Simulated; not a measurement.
**As2S (I4_1/amd): breakdown of dispersion, smearing and cutoff terms**

A script is to give a breakdown of dispersion, smearing and cutoff terms; the system is As2S (I4_1/amd).

Program: an electronic-structure code, driven from Python. The levels of theory stand in the script. These are calculated values, not measurements.

### Step 1. The system

The structure is tetragonal, space group I4_1/amd (No. 141). The conventional cell has a = 7.013 Å, b = 7.013 Å, c = 4.972 Å, α = 90.00°, β = 90.00°, γ = 90.00°. Around As (site symmetry 2/m) lie 2 S at 2.56 Å and 4 As at 2.77 Å. S (site symmetry -4m2) has 4 As at 2.56 Å as nearest neighbours.

as2s.extxyz, read by the script:

```xyz
6
Lattice="-3.50648 3.50648 2.485919 3.50648 -3.50648 2.485919 3.50648 3.50648 -2.485919" Properties=species:S:1:pos:R:3 pbc="T T T"
As    0.00000000    5.25972000    0.62147975
As    0.00000000    1.75324000    0.62147975
As    1.75324000    3.50648000    1.86443925
As   -1.75324000    3.50648000    1.86443925
S     0.00000000    0.00000000    2.48591900
S     3.50648000    0.00000000    1.24295950
```

### Step 2. Script

as2s_terms.py

```python
"""Taking single terms out of the free energy of As2S."""

import dft as az

TOLERANCE = 1e-09
SMEARING_WIDTH = 0.2
K_DENSITY = 2.5


def main() -> None:
    crystal = az.Crystal.from_extxyz("as2s.extxyz")

    setup = (
        crystal.calculation()
        .scf(tolerance=TOLERANCE)
        .occupations(az.OccupationsMethod.COLD, width=SMEARING_WIDTH)
        .kpoints(density=K_DENSITY)
        .eigensolver("davidson", full_accuracy=True)
    )
    with_term = setup.functional("pbe", dispersion="d4").basis(420).cutoff_correction(670).run().report
    without = setup.functional("pbe").basis(420).run().report
    finer = setup.functional("pbe").basis(670).run().report
    removed = az.free_energy_without(with_term, az.EnergyTerm.DISPERSION)
    print(f"dispersion term            {with_term['components']['e_disp']:.5f} eV")
    print(f"F less dispersion          {removed:.5f} eV, run without it {without['free_energy_ev']:.5f} eV")
    print(f"F less smearing term       {az.free_energy_without(without, az.EnergyTerm.SMEARING):.5f} eV")
    print(f"estimated gain to 670 eV   {with_term['cutoff_correction']['energy_ev']:.5f} eV, found {finer['free_energy_ev'] - without['free_energy_ev']:.5f} eV")


if __name__ == "__main__":
    main()
```

### Step 3. The input behind the calls

The engine receives this input (first run):

```yaml
crystal:
  lattice:
    - [-3.50648, 3.50648, 2.485919]
    - [3.50648, -3.50648, 2.485919]
    - [3.50648, 3.50648, -2.485919]
  atoms:
    - { symbol: As, position: [0.875, 0.125, 0.75] }
    - { symbol: As, position: [0.375, 0.125, 0.25] }
    - { symbol: As, position: [0.875, 0.625, 0.75] }
    - { symbol: As, position: [0.875, 0.125, 0.25] }
    - { symbol: S, position: [0.5, 0.5, 0.0] }
    - { symbol: S, position: [0.25, 0.75, 0.5] }
basis:
  ecutwfc: 420.0
kpoints:
  mp_grid:
    kspacing: 0.4
hamiltonian:
  xc: pbe
  dispersion: d4
scf:
  convergence:
    dr2_threshold: 1.0e-09
  occupations:
    method: cold
    width: 0.2
  eigensolver:
    kind: davidson
    full_accuracy: true
output:
  cutoff_correction: 670.0
```

### Step 4. The run

The run is started by

```console
python as2s_terms.py
```

The log of the run:

```text
dispersion term            -2.53823 eV
F less dispersion          -21227.99339 eV, run without it -21227.99339 eV
F less smearing term       -21227.95325 eV
estimated gain to 670 eV   -0.00418 eV, found -0.00422 eV
```

Run time: 43 s. Hardware: 1 thread of Arm Neoverse V1, shared host; peak memory 0.5 GiB.

### Step 5. Inputs of later runs

The engine's inputs for the other runs:

Run 2, against run 1:

```diff
@@ -20 +19,0 @@
-  dispersion: d4
@@ -30,2 +28,0 @@
-output:
-  cutoff_correction: 670.0
```

Run 3, against run 1:

```diff
@@ -14 +14 @@
-  ecutwfc: 420.0
+  ecutwfc: 670.0
@@ -20 +19,0 @@
-  dispersion: d4
@@ -30,2 +28,0 @@
-output:
-  cutoff_correction: 670.0
```

### Step 6. The runs side by side

From the records of these 3 runs:

```tsv
run	cutoff (eV)	dispersion	energy (eV/atom)	SCF cycles	CPU time (s)
1	420	d4	-3538.4219	9	12
2	420	not set	-3537.9989	9	11
3	670	not set	-3537.9996	9	19
```

Energies are free energies F = E - TS of the smeared occupations. 

### Step 7. What came out

```
       quantity        value
dispersion term  -2.53823 eV
  runs compared            3
```

**Reading.** All 3 runs converged. Dispersion corrections can be several per cent off in the lattices and pressures of metals. The mesh is modest for a metal, so energies are good to some meV an atom at best, and derived values to several per cent. The structure comes from a database of computed cells and needn't be a stable or known phase.
